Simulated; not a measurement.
Cr3SnN: relaxation of cell and atoms with PBEsol

Cr3SnN:

```
Sn Cr N
1.0
     3.93689    0.00000    0.00000
     0.00000    3.93689    0.00000
     0.00000    0.00000    3.93689
Sn Cr N
1 3 1
Direct
  0.00000 0.00000 0.00000
  0.50000 0.50000 0.00000
  0.00000 0.50000 0.50000
  0.50000 0.00000 0.50000
  0.50000 0.50000 0.50000
```

The cell comes from a database or a generator and needn't be the stable form of this composition.

```yaml
Program: an electronic-structure code
Task: relaxation of cell and atoms
Functional: PBEsol
Potentials_or_basis: built-in PAW
Cutoff: "420 eV (not typed: the program's choice for these potentials)"
k_mesh: 7 × 7 × 7
Occupations: fermi-dirac, width 0.05 eV
Spin: collinear spin, ferromagnetic start
Starting_moments: "[0.0, 3.0, 3.0, 3.0, 0.0] μB"
Target_pressure: 20 GPa
Target_pressure_GPa: 20
```

```
Relaxed volume                                         : 10.84 Å³/atom
Relaxed cell                                           : a = 3.784 Å, b = 3.784 Å, c = 3.784 Å, α = 90.00°, β = 90.00°, γ = 90.00°
Space group after relaxing (to 0.05 Å)                 : Pm-3m (No. 221)
Energy change on relaxing (the enthalpy is what falls) : +25.3 meV/atom
Ionic steps                                            : 7
Pressure after relaxing                                : 20.0 GPa
Band gap on the k mesh                                 : none (metal or under the smearing width)
Net moment                                             : 0.26 μB per cell
Absolute moment                                        : 0.28 μB per cell
Site moments                                           : Sn -0.00; Cr +0.07; N -0.01 μB
```

Step by step:
| step | energy change (eV) | largest force (eV/Å) | volume (Å³) |
| --- | --- | --- | --- |
| 1 | 0.0000 | 0.0000 | 61.02 |
| 2 | 0.1857 | 0.0000 | 53.70 |
| 3 | 0.1033 | 0.0000 | 54.33 |
| 4 | 0.1160 | 0.0000 | 54.23 |
| 5 | 0.1232 | 0.0000 | 54.23 |
| 6 | 0.1263 | 0.0000 | 54.20 |
| 7 | 0.1264 | 0.0000 | 54.20 |

Final structure:
```yaml
crystal:
  lattice:
    - [3.78448, 0.00000, 0.00000]
    - [0.00000, 3.78448, 0.00000]
    - [0.00000, 0.00000, 3.78448]
  atoms:
    - { symbol: Sn, position: [0.00000, 0.00000, 0.00000] }
    - { symbol: Cr, position: [0.50000, 0.50000, 0.00000] }
    - { symbol: Cr, position: [0.00000, 0.50000, 0.50000] }
    - { symbol: Cr, position: [0.50000, 0.00000, 0.50000] }
    - { symbol: N, position: [0.50000, 0.50000, 0.50000] }
```

Levels at points of the mesh, in eV from the Fermi level:
Spin up:
```
           k point  band 27  band 28  band 29  band 30  band 31  band 32  band 33  band 34  band 35  band 36
(0.00, 0.00, 0.00)    -3.18    -0.12    -0.12    -0.12     0.42     0.42     0.96     0.96     0.96     1.65
```
Spin down:
| k point | band 26 | band 27 | band 28 | band 29 | band 30 | band 31 | band 32 | band 33 | band 34 | band 35 |
| --- | --- | --- | --- | --- | --- | --- | --- | --- | --- | --- |
| (0.00, 0.00, 0.00) | -3.14 | -3.14 | 0.00 | 0.00 | 0.00 | 0.49 | 0.49 | 0.96 | 0.96 | 0.96 |

Run time: 40 s on 2 threads of Arm Neoverse V1 (shared host), peak memory 0.42 GiB.

Caveat: the plane-wave basis is chosen anew once the cell has moved, so the energies of steps on either side of that aren't comparable; the PAW data sets come from PBE, with cores solved anew for the run's functional, which leaves a small shift of forces and pressure; the starting moments weren't kept. 
